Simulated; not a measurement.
# ZrIr2: properties at the relaxed cell, part 2 of 2

Aim: for ZrIr2, relax it again with other functionals.

DFT PBE, scalar-relativistic, plane waves, PAW. Earlier steps stand in the parts before. Steps at another level of theory say so in their titles or inputs.

## Step 3: The cell under PBE+D3(BJ)

File input.yaml:

```yaml
crystal:
  lattice:
    - [0.0, 3.7116815265, 3.7116815265]
    - [3.7116815265, 0.0, 3.7116815265]
    - [3.7116815265, 3.7116815265, 0.0]
  atoms:
    - { symbol: Zr, position: [0.5, 0.5, 0.5] }
    - { symbol: Zr, position: [0.75, 0.75, 0.75] }
    - { symbol: Ir, position: [0.125, 0.125, 0.125] }
    - { symbol: Ir, position: [0.625, 0.125, 0.125] }
    - { symbol: Ir, position: [0.125, 0.125, 0.625] }
    - { symbol: Ir, position: [0.125, 0.625, 0.125] }
basis:
  ecutwfc: 420
kpoints:
  mp_grid: { grid: [8, 8, 8] }
hamiltonian:
  xc: pbe
  dispersion: d3bj
scf:
  occupations: { method: gaussian, width: 0.1 }
output:
  forces: true
  stress: true
  eigenvalues: true
relax:
  adjacent_minimum: "off"
  f_tol: 0.005
  max_steps: 50
  cell: { stress_tol: 0.05 }
```

On the command line:

```console
> dft run input.yaml --threads 1 --pin off --max-ram 2560MiB --backend cpu --events-out ev --progress --plain --runs-dir out
```

What it wrote:

```text
Warning: RAYON_NUM_THREADS=1 ignored (pool sized by the plan → 1); use --threads N
Engine: dft, x86_64-unknown-linux-gnu
Pseudopotentials: kind: paw
Pseudopotential: Zr, paw, valence charge 12, recommended cutoff 420 eV (normal), Zr.paw
Pseudopotential: Ir, paw, valence charge 17, recommended cutoff 420 eV (normal), Ir.paw
Functional definition: PBE
  parameter kappa = 0.804
  parameter beta = 0.06672455060314922
  exchange = pbe_x(kappa = kappa, mu = beta*pi^2/3)
  correlation = pbe_c(beta = beta)
Crystal: 6 atoms, lattice volume = 102.269 Å³
Basis set: ecut = 420 eV, 1989 PW (Γ), exchange–correlation on 72×72×72 points (8 copies of the dense FFT grid, shifted against one another)
Bands: 56, of which v1, the nominal top of the filled ones, is band 46 counted from 1 (45 counted from 0)
Symmetry: 48 space group operations
Space group: Fd-3m (ITA 227), of the structure as read, at distance tolerance 4.7e-5 Å
k-points: 29 of 512
Non-local potential: Zr, projectors of the file, l = 0: 3, l = 1: 2, l = 2: 2, l = 3: 2
Non-local potential: Ir, projectors of the file, l = 0: 3, l = 1: 2, l = 2: 2, l = 3: 1
PAW form: soft (Blöchl's): semilocal exchange-correlation on the pseudo side does not see the compensation charge
PAW one-centre angular grid: Zr, 590 points (default); XC on 64 Gauss nodes
PAW one-centre angular grid: Ir, 590 points (default); XC on 64 Gauss nodes
Initial density: superposition of atomic densities (neutral atoms: chi_scale 0, normalization atom), corrected by the library's trained network
Initial wavefunctions: pseudopotential atomic-orbital guess
Functional: x = pbe(κ = 0.804, μ = 0.2195149727645171), c = pbe(β = 0.06672455060314922)
SCF iter   1: F=—  HF=-56116.904703 eV  |F-HF|=—  |Δ(HF+E_count)|=         —  Δρ=5.12e-3  dr2=5.06e-2  ethr=1.77e-3  ⟨swp⟩=4.7  Hψ=5002  notcnv=0
preconditioner: auto → Kerker (q_TF=auto, 2.681 Å⁻¹)  [metal: Δε(μ)=0.011 eV  Ē_g=5.327 eV  σ=0.100 eV  W_gap=0.06  n_scr=26 (ndim 8)  ℏωp=24.4 eV  f_vac=0.000  D(μ)=7.18/eV (n_scr^D=64)]
SCF iter   2: F=—  HF=-56116.904711 eV  |F-HF|=—  |Δ(HF+E_count)|=   7.93e-6  Δρ=2.76e-3  dr2=1.40e-2  ethr=5.50e-5  ⟨swp⟩=1.3  Hψ=1908  notcnv=0
SCF iter   3: F=—  HF=-56116.904320 eV  |F-HF|=—  |Δ(HF+E_count)|=   3.91e-4  Δρ=3.87e-4  dr2=1.36e-4  ethr=1.53e-5  ⟨swp⟩=1.6  Hψ=1606  notcnv=0
SCF iter   4: F=—  HF=-56116.904323 eV  |F-HF|=—  |Δ(HF+E_count)|=   2.69e-6  Δρ=9.54e-5  dr2=6.77e-6  ethr=1.48e-7  ⟨swp⟩=2.0  Hψ=2200  notcnv=0
SCF iter   5: F=—  HF=-56116.904323 eV  |F-HF|=—  |Δ(HF+E_count)|=   5.71e-7  Δρ=2.63e-5  dr2=7.72e-7  ethr=7.36e-9  ⟨swp⟩=2.0  Hψ=2316  notcnv=0
SCF iter   6: F=-56116.904323 eV  HF=-56116.904323 eV  |F-HF|=2.99e-8  |Δ(HF+E_count)|=   2.10e-8  Δρ=6.63e-6  dr2=6.91e-8  ethr=1.09e-10  ⟨swp⟩=7.3  Hψ=5919  notcnv=0
SCF 1 converged in 6 iterations: F = -56116.904323 eV  dr2 = 6.91e-8
relax step   1: F+E_penalty+E_count = -56116.90432260 eV  Δ(F+E_penalty+E_count) = +0.000e0 eV  max|allowed force component| = 5.686e-18 eV/Å  Δτ_max = 0.0000 Å  P = -6.383 GPa  Ω = 102.269 Å³  (6 SCF iters, dr2 threshold 1.00e-7 eV, accepted)
Crystal: 6 atoms, lattice volume = 94.383 Å³
Basis set: ecut = 420 eV, 1837 PW (Γ), exchange–correlation on 72×72×72 points (8 copies of the dense FFT grid, shifted against one another)
Initial density: handed on by an earlier stage of this run
Initial wavefunctions: those handed on with the density
iter 1 solved again at ethr=8.16e-4 eV; its pass at ethr=3.10e-3 eV (dr2=7.51e-1 eV) is discarded
SCF iter   1: F=—  HF=-56116.787826 eV  |F-HF|=—  |Δ(HF+E_count)|=         —  Δρ=1.66e-2  dr2=7.56e-1  ethr=8.16e-4  ⟨swp⟩=1.1  Hψ=6533  notcnv=0
preconditioner: auto → Kerker (q_TF=auto, 2.717 Å⁻¹)  [metal: Δε(μ)=0.038 eV  Ē_g=10.868 eV  σ=0.100 eV  W_gap=0.21  n_scr=26 (ndim 8)  ℏωp=28.6 eV  f_vac=0.000  D(μ)=6.20/eV (n_scr^D=58)]
SCF iter   2: F=—  HF=-56116.729796 eV  |F-HF|=—  |Δ(HF+E_count)|=   5.80e-2  Δρ=8.63e-3  dr2=2.19e-1  ethr=8.16e-4  ⟨swp⟩=1.0  Hψ=1624  notcnv=0
SCF iter   3: F=—  HF=-56116.705734 eV  |F-HF|=—  |Δ(HF+E_count)|=   2.41e-2  Δρ=1.14e-3  dr2=2.14e-3  ethr=2.38e-4  ⟨swp⟩=1.3  Hψ=1655  notcnv=0
SCF iter   4: F=—  HF=-56116.705385 eV  |F-HF|=—  |Δ(HF+E_count)|=   3.49e-4  Δρ=1.97e-4  dr2=2.46e-5  ethr=2.33e-6  ⟨swp⟩=2.0  Hψ=2296  notcnv=0  defer=1
SCF iter   5: F=—  HF=-56116.705399 eV  |F-HF|=—  |Δ(HF+E_count)|=   1.45e-5  Δρ=4.47e-5  dr2=1.61e-6  ethr=2.67e-8  ⟨swp⟩=2.5  Hψ=2586  notcnv=0  defer=1
SCF iter   6: F=-56116.705399 eV  HF=-56116.705399 eV  |F-HF|=3.74e-8  |Δ(HF+E_count)|=   1.53e-7  Δρ=1.02e-5  dr2=1.22e-7  ethr=6.52e-10  ⟨swp⟩=5.6  Hψ=6345  notcnv=0
SCF 2 converged in 6 iterations: F = -56116.705399 eV  dr2 = 1.22e-7
relax step   2: F+E_penalty+E_count = -56116.70539933 eV  Δ(F+E_penalty+E_count) = +1.989e-1 eV  max|allowed force component| = 4.915e-17 eV/Å  Δτ_max = 0.0000 Å  P = +16.276 GPa  Ω = 94.383 Å³  energy of the carried Pulay correction = +3.127e-3 eV  (6 SCF iters, dr2 threshold 6.00e-7 eV, rejected (line search))
Crystal: 6 atoms, lattice volume = 99.917 Å³
Basis set: ecut = 420 eV, 1917 PW (Γ), exchange–correlation on 72×72×72 points (8 copies of the dense FFT grid, shifted against one another)
iter 1 solved again at ethr=5.01e-4 eV; its pass at ethr=3.10e-3 eV (dr2=4.61e-1 eV) is discarded
SCF iter   1: F=—  HF=-56117.006535 eV  |F-HF|=—  |Δ(HF+E_count)|=         —  Δρ=1.24e-2  dr2=4.63e-1  ethr=5.01e-4  ⟨swp⟩=1.0  Hψ=6540  notcnv=0
preconditioner: auto → Kerker (q_TF=auto, 2.691 Å⁻¹)  [metal: Δε(μ)=0.018 eV  Ē_g=10.618 eV  σ=0.100 eV  W_gap=0.10  n_scr=26 (ndim 8)  ℏωp=27.8 eV  f_vac=0.000  D(μ)=6.85/eV (n_scr^D=64)]
SCF iter   2: F=—  HF=-56116.971582 eV  |F-HF|=—  |Δ(HF+E_count)|=   3.50e-2  Δρ=6.38e-3  dr2=1.31e-1  ethr=5.01e-4  ⟨swp⟩=1.0  Hψ=1624  notcnv=0
SCF iter   3: F=—  HF=-56116.957845 eV  |F-HF|=—  |Δ(HF+E_count)|=   1.37e-2  Δρ=7.71e-4  dr2=7.81e-4  ethr=1.43e-4  ⟨swp⟩=1.3  Hψ=1641  notcnv=0
SCF iter   4: F=—  HF=-56116.957779 eV  |F-HF|=—  |Δ(HF+E_count)|=   6.61e-5  Δρ=1.39e-4  dr2=1.98e-5  ethr=8.49e-7  ⟨swp⟩=2.0  Hψ=2274  notcnv=0
SCF iter   5: F=—  HF=-56116.957786 eV  |F-HF|=—  |Δ(HF+E_count)|=   6.78e-6  Δρ=3.15e-5  dr2=9.38e-7  ethr=2.16e-8  ⟨swp⟩=1.3  Hψ=1689  notcnv=0
SCF iter   6: F=—  HF=-56116.957784 eV  |F-HF|=—  |Δ(HF+E_count)|=   1.53e-6  Δρ=6.08e-6  dr2=5.12e-8  ethr=1.02e-9  ⟨swp⟩=2.1  Hψ=2235  notcnv=0
SCF iter   7: F=—  HF=-56116.957784 eV  |F-HF|=—  |Δ(HF+E_count)|=   4.46e-9  Δρ=1.19e-6  dr2=1.68e-9  ethr=5.56e-11  ⟨swp⟩=2.5  Hψ=2552  notcnv=0
SCF iter   8: F=-56116.957784 eV  HF=-56116.957784 eV  |F-HF|=2.18e-11  |Δ(HF+E_count)|=  1.02e-10  Δρ=1.88e-7  dr2=2.09e-11  ethr=1.00e-12  ⟨swp⟩=2.9  Hψ=6220  notcnv=0
SCF 3 converged in 8 iterations: F = -56116.957784 eV  dr2 = 2.09e-11
relax step   3: F+E_penalty+E_count = -56116.95778403 eV  Δ(F+E_penalty+E_count) = -5.346e-2 eV  max|allowed force component| = 1.503e-17 eV/Å  Δτ_max = 0.0000 Å  P = -0.651 GPa  Ω = 99.917 Å³  energy of the carried Pulay correction = +9.068e-4 eV  (8 SCF iters, accepted)
Crystal: 6 atoms, lattice volume = 99.657 Å³
iter 1 solved again at ethr=9.90e-7 eV; its pass at ethr=3.10e-3 eV (dr2=9.11e-4 eV) is discarded
SCF iter   1: F=—  HF=-56116.958490 eV  |F-HF|=—  |Δ(HF+E_count)|=         —  Δρ=5.66e-4  dr2=9.48e-4  ethr=9.90e-7  ⟨swp⟩=1.1  Hψ=4835  notcnv=0
preconditioner: auto → Kerker (q_TF=auto, 2.692 Å⁻¹)  [metal: Δε(μ)=0.009 eV  Ē_g=10.586 eV  σ=0.100 eV  W_gap=0.05  n_scr=26 (ndim 8)  ℏωp=27.8 eV  f_vac=0.000  D(μ)=6.97/eV (n_scr^D=64)]
SCF iter   2: F=—  HF=-56116.958421 eV  |F-HF|=—  |Δ(HF+E_count)|=   7.00e-5  Δρ=2.93e-4  dr2=2.71e-4  ethr=9.90e-7  ⟨swp⟩=1.0  Hψ=1624  notcnv=0
SCF iter   3: F=—  HF=-56116.958391 eV  |F-HF|=—  |Δ(HF+E_count)|=   2.97e-5  Δρ=3.72e-5  dr2=1.79e-6  ethr=2.95e-7  ⟨swp⟩=1.3  Hψ=1639  notcnv=0
iter 4 did not close the SCF: its close was put off for the readings that it lacked (scf_convergence_deferred on its scf_iter line)
SCF iter   4: F=-56116.958391 eV  HF=-56116.958391 eV  |F-HF|=3.54e-8  |Δ(HF+E_count)|=   2.21e-7  Δρ=8.67e-6  dr2=6.33e-8  ethr=1.95e-9  ⟨swp⟩=2.1  Hψ=2409  notcnv=0
iter 5 did not close the SCF: its close was put off for the readings that it lacked (scf_convergence_deferred on its scf_iter line)
SCF iter   5: F=-56116.958391 eV  HF=-56116.958391 eV  |F-HF|=1.51e-9  |Δ(HF+E_count)|=   3.07e-9  Δρ=2.33e-6  dr2=5.37e-9  ethr=6.88e-11  ⟨swp⟩=2.7  Hψ=3177  notcnv=0
SCF iter   6: F=-56116.958391 eV  HF=-56116.958391 eV  |F-HF|=4.37e-11  |Δ(HF+E_count)|=  8.73e-11  Δρ=5.92e-7  dr2=3.73e-10  ethr=5.84e-12  ⟨swp⟩=1.0  Hψ=4222  notcnv=0
SCF 4 converged in 6 iterations: F = -56116.958391 eV  dr2 = 3.73e-10
relax step   4: F+E_penalty+E_count = -56116.95839058 eV  Δ(F+E_penalty+E_count) = -6.066e-4 eV  max|allowed force component| = 3.585e-17 eV/Å  Δτ_max = 0.0000 Å  P = +0.032 GPa  Ω = 99.657 Å³  energy of the carried Pulay correction = +1.009e-3 eV  (6 SCF iters, dr2 threshold 6.00e-7 eV, accepted)
Initial wavefunctions: pseudopotential atomic-orbital guess (no wavefunctions were taken with the density)
iter 1 solved again at ethr=9.09e-8 eV; its pass at ethr=3.10e-3 eV (dr2=8.36e-5 eV) is discarded
SCF iter   1: F=—  HF=-56116.957294 eV  |F-HF|=—  |Δ(HF+E_count)|=         —  Δρ=7.61e-5  dr2=9.64e-7  ethr=9.09e-8  ⟨swp⟩=3.0  Hψ=9296  notcnv=0
preconditioner: auto → Kerker (q_TF=auto, 2.692 Å⁻¹)  [metal: Δε(μ)=0.011 eV  Ē_g=10.587 eV  σ=0.100 eV  W_gap=0.06  n_scr=26 (ndim 8)  ℏωp=27.8 eV  f_vac=0.000  D(μ)=6.97/eV (n_scr^D=64)]
SCF iter   2: F=—  HF=-56116.957287 eV  |F-HF|=—  |Δ(HF+E_count)|=   6.87e-6  Δρ=3.98e-5  dr2=2.48e-7  ethr=1.05e-9  ⟨swp⟩=2.3  Hψ=2669  notcnv=0
SCF iter   3: F=—  HF=-56116.957287 eV  |F-HF|=—  |Δ(HF+E_count)|=   3.90e-8  Δρ=1.95e-6  dr2=8.84e-10  ethr=2.70e-10  ⟨swp⟩=2.5  Hψ=2866  notcnv=0
SCF iter   4: F=—  HF=-56116.957287 eV  |F-HF|=—  |Δ(HF+E_count)|=  5.38e-10  Δρ=3.10e-7  dr2=1.52e-10  ethr=1.00e-12  ⟨swp⟩=2.0  Hψ=2343  notcnv=0
iter 5 did not close the SCF: its close was put off for the readings that it lacked (scf_convergence_deferred on its scf_iter line)
SCF iter   5: F=-56116.957287 eV  HF=-56116.957287 eV  |F-HF|=2.18e-11  |Δ(HF+E_count)|=  1.46e-11  Δρ=8.59e-8  dr2=3.20e-12  ethr=1.00e-12  ⟨swp⟩=1.0  Hψ=1624  notcnv=0
iter 6 did not close the SCF: its close was put off for the readings that it lacked (scf_convergence_deferred on its scf_iter line)
SCF iter   6: F=-56116.957287 eV  HF=-56116.957287 eV  |F-HF|=0.00e0  |Δ(HF+E_count)|=  1.46e-11  Δρ=1.75e-8  dr2=1.62e-13  ethr=1.00e-12  ⟨swp⟩=1.0  Hψ=1624  notcnv=0
iter 7 did not close the SCF: its close was put off for the readings that it lacked (scf_convergence_deferred on its scf_iter line)
SCF iter   7: F=-56116.957287 eV  HF=-56116.957287 eV  |F-HF|=2.91e-11  |Δ(HF+E_count)|=  7.28e-12  Δρ=2.43e-9  dr2=4.46e-15  ethr=1.00e-12  ⟨swp⟩=1.0  Hψ=1624  notcnv=0
iter 8 did not close the SCF: its close was put off for the readings that it lacked (scf_convergence_deferred on its scf_iter line)
SCF iter   8: F=-56116.957287 eV  HF=-56116.957287 eV  |F-HF|=2.91e-11  |Δ(HF+E_count)|=  2.18e-11  Δρ=3.71e-10  dr2=8.87e-17  ethr=1.00e-12  ⟨swp⟩=1.0  Hψ=1624  notcnv=0
SCF iter   9: F=-56116.957287 eV  HF=-56116.957287 eV  |F-HF|=7.28e-12  |Δ(HF+E_count)|=  2.18e-11  Δρ=8.94e-11  dr2=5.98e-18  ethr=1.00e-12  ⟨swp⟩=1.0  Hψ=3364  notcnv=0
SCF 5 converged in 9 iterations: F = -56116.957287 eV  dr2 = 5.98e-18
relax step   5: F+E_penalty+E_count = -56116.95728723 eV  Δ(F+E_penalty+E_count) = +1.103e-3 eV  max|allowed force component| = 3.161e-17 eV/Å  Δτ_max = 0.0000 Å  P = +0.046 GPa  Ω = 99.657 Å³  stress off target by 4.59e-2 GPa  SCF on the basis re-selected at this cell (its energy is not comparable with the rows above)  (9 SCF iters)
basis re-selected at this cell: Δ(F+E_penalty+E_count) = +1.103e-3 eV, ΔP = +0.014 GPa vs the last step (what re-selecting the basis moved, of the pressure what is left beyond the Pulay correction that the steps carried, after the strain that the cell walked since its last selection, with what the two solves' SCF thresholds leave and, on support functions, any second-order correction that the steps lacked; it is no measure of the basis error at this ecutwfc). This SCF's stress stands 4.59e-2 GPa from its target on what of the cell is left free (relax.cell.stress_tol is 5.00e-2 GPa) and its largest allowed force component is 3.16e-17 eV/Å (relax.f_tol is 5.00e-3 eV/Å): within both
SCF converged after 9 iterations
Free energy (F): -56116.957287 eV
Harris-Foulkes:  -56116.957287 eV  (|F-HF|=7.28e-12)
Internal energy: -56116.922418 eV  (E = F + TS)
E sigma→0 (E₀):  -56116.939853 eV
Entropy (-TS):   -0.034869 eV (-5.811 meV/atom)
Fermi energy:    21.259383 eV
--- Per-component energies (eV) ---
  E_band       = -651.297785
  E_kinetic    = 3160.618204
  E_local      = -6776.079726  (includes V_loc(G=0)·N_el)
  E_nonlocal   = 449.434080
  E_hartree    = 2594.909985
  E_xc         = -1398.544187
  E_vxc        = -1586.685692  (∫ρ·V_xc dr)
  E_paw        = -42801.579772  (= ΣΔE_a)
  E_vpaw       = -1088.404934  (= ΣTr[D̂ρ^β])
  E_aug_tail   = 0.000314  (compensation charges beyond the density's cutoff)
  E_ewald      = -11341.714845
  E_disp       = -3.966471  (pairwise vdW)
  E_smearing   = -0.034869  (= −TS)
  E_closure    = -0.000000  (closes the sum)
  Σ components = -56116.957287   (vs F -56116.957287, Δ=0.00e0)
--- Forces (eV/Å), atoms counted from 1 ---
  atom   1  Zr     0.00000000     0.00000000     0.00000000
  atom   2  Zr    -0.00000000    -0.00000000    -0.00000000
  atom   3  Ir     0.00000000    -0.00000000     0.00000000
  atom   4  Ir     0.00000000     0.00000000    -0.00000000
  atom   5  Ir     0.00000000     0.00000000     0.00000000
  atom   6  Ir     0.00000000     0.00000000     0.00000000
  max |Σ_I F_I| component: 4.63e-18 eV/Å
--- Stress (GPa, compression-positive) ---
        0.045929       0.000000       0.000000
        0.000000       0.045929       0.000000
        0.000000       0.000000       0.045929
  P = ⅓ Tr σ = 0.0459 GPa (0.459 kbar)
--- Band table (eV; the first three rows and the last of 29) ---
  k-point 0: bands = ["-71.1809", "-71.1018", "-71.1018", "-71.1018", "-28.8558", "-28.2806", "-28.2806", "-28.2806", "-28.0822", "-28.0822", "-28.0635", "-27.9621", "-27.7322", "-27.7322", "-27.7322", "-27.7322", "-27.7322", "-27.7322", "-6.1997", "-6.1997", "-6.1997", "-5.9116", "-5.9116", "-5.9116", "11.4634", "13.9506", "14.6510", "14.6510", "14.6510", "16.1879", "16.1879", "16.4178", "16.4178", "16.4178", "19.4941", "19.4941", "19.7941", "19.7941", "19.7941", "20.2060", "20.2060", "20.3225", "20.3225", "20.3225", "20.3628", "20.3628", "20.3628", "22.2756", "22.8573", "22.8573", "22.8573", "23.5720", "23.5720", "23.5720", "25.1715", "25.1715"]
  k-point 1: bands = ["-71.1787", "-71.1041", "-71.1018", "-71.1018", "-28.8318", "-28.2809", "-28.2699", "-28.2699", "-28.0767", "-28.0767", "-28.0593", "-27.9651", "-27.7601", "-27.7494", "-27.7494", "-27.7322", "-27.7322", "-27.7322", "-6.2028", "-6.2028", "-6.1958", "-5.9176", "-5.9078", "-5.9078", "11.6403", "14.0900", "14.7186", "14.7495", "14.7495", "16.2509", "16.2509", "16.3048", "16.4667", "16.4667", "19.2119", "19.2119", "19.4235", "19.6682", "19.6682", "20.0423", "20.0423", "20.2888", "20.2992", "20.3660", "20.3660", "20.7496", "20.7496", "21.4513", "22.7532", "22.7532", "23.4373", "23.4373", "23.5244", "23.5719", "25.0471", "25.0471"]
  k-point 2: bands = ["-71.1727", "-71.1101", "-71.1018", "-71.1018", "-28.7693", "-28.2748", "-28.2442", "-28.2442", "-28.0571", "-28.0564", "-28.0564", "-27.9727", "-27.8305", "-27.7978", "-27.7978", "-27.7321", "-27.7321", "-27.7321", "-6.2099", "-6.2099", "-6.1918", "-5.9264", "-5.8991", "-5.8991", "12.1177", "14.4477", "14.9405", "14.9991", "14.9991", "16.0496", "16.4116", "16.4116", "16.6658", "16.6658", "18.5809", "18.8177", "18.8177", "18.9903", "18.9903", "19.5255", "20.1135", "20.1135", "20.2442", "20.4757", "20.4757", "20.9597", "21.2008", "21.2008", "22.2449", "22.2449", "23.4359", "23.4359", "23.5716", "24.0934", "24.8823", "24.8823"]
  k-point 28: bands = ["-71.1415", "-71.1415", "-71.1018", "-71.1018", "-28.4531", "-28.4531", "-28.1645", "-28.1645", "-28.0384", "-28.0384", "-27.9606", "-27.9606", "-27.9352", "-27.9352", "-27.8077", "-27.8077", "-27.8026", "-27.8026", "-6.2566", "-6.2566", "-6.0558", "-6.0558", "-5.8566", "-5.8566", "14.4294", "14.4294", "15.8599", "15.8599", "16.3248", "16.3248", "16.3398", "16.3398", "17.0316", "17.0316", "17.3474", "17.3474", "17.9819", "17.9819", "18.1582", "18.1582", "19.0504", "19.0504", "19.4292", "19.4292", "21.0408", "21.0408", "21.7249", "21.7249", "22.4986", "22.4986", "23.0020", "23.0020", "24.1528", "24.1528", "24.3356", "24.3356"]
--- Relaxed structure (4 steps of the walk, 3 accepted, 1 SCFs on fresh bases) ---
  F+E_penalty+E_count = -56116.95728723 eV   max|allowed force component| = 3.161e-17 eV/Å   (the final SCF, on the basis selected at the relaxed cell)
  cell:  # Å, volume = 99.6568 Å³
    - [1.3375351586350922e-34, 3.679811863643572, 3.679811863643572]
    - [3.679811863643572, 8.20036436544134e-35, 3.679811863643572]
    - [3.679811863643572, 3.679811863643572, 3.5587989042255136e-34]
  atoms:
    - { symbol: Zr, position: [0.5, 0.5, 0.5] }
    - { symbol: Zr, position: [0.75, 0.75, 0.75] }
    - { symbol: Ir, position: [0.125, 0.125, 0.125] }
    - { symbol: Ir, position: [0.625, 0.125, 0.125] }
    - { symbol: Ir, position: [0.125, 0.125, 0.625] }
    - { symbol: Ir, position: [0.125, 0.625, 0.125] }
```

Wall time 1.7 min (1 thread of Intel Xeon at 2.50GHz (Skylake/Cascade Lake), shared host); peak memory 0.49 GiB.

The steps of the relaxation:

```csv
step,E - E(step 1) (eV/cell),largest force component (eV/Å),pressure (GPa),volume (Å³)
1,0.0000,0.0000,-6.38,102.27
2,0.1989,0.0000,16.28,94.38
3,-0.0535,0.0000,-0.65,99.92
4,-0.0541,0.0000,0.03,99.66
5,-0.0530,0.0000,0.05,99.66
```

Step 1 is the start. Step 5 repeats the geometry before it on a plane-wave basis chosen anew for that cell, so its energy need not be comparable with the rows above. Step 2 was tried and not accepted.

Lengths and angles in the start's conventional setting:

|  | before | after | change |
| --- | --- | --- | --- |
| a (Å) | 7.423 | 7.360 | -0.9 % |
| b (Å) | 7.423 | 7.360 | -0.9 % |
| c (Å) | 7.423 | 7.360 | -0.9 % |
| volume (Å³/atom) | 17.04 | 16.61 | -2.6 % |
| shortest distance (Å) | 2.625 | 2.602 | -0.9 % |
| space group (0.01 Å) | Fd-3m | Fd-3m | same |

Forces and stress were held to the start's 48 operations: a distortion of lower symmetry was not tested.

## Step 4: One structure, several functionals

Lengths are those of the vectors of the cell that was run.

| functional | a (Å) | b (Å) | c (Å) | volume (Å³/atom) | against the listed cell | gap on the mesh (eV) |
| --- | --- | --- | --- | --- | --- | --- |
| PBE | 5.249 | 5.249 | 5.249 | 17.04 | +2.6 % | 0.00 |
| PBEsol | 5.194 | 5.194 | 5.194 | 16.52 | -0.5 % | 0.00 |
| PBE+D3(BJ) | 5.204 | 5.204 | 5.204 | 16.61 | +0.0 % | 0.00 |

## Step 5: What this shows

This closing draws on all 2 parts.

The volumes rise in the order PBEsol, PBE+D3(BJ), PBE, over 3.2 %. PBE+D3(BJ) comes nearest to the reported cell (+0.0 %). The runs treat Ir without spin-orbit coupling.
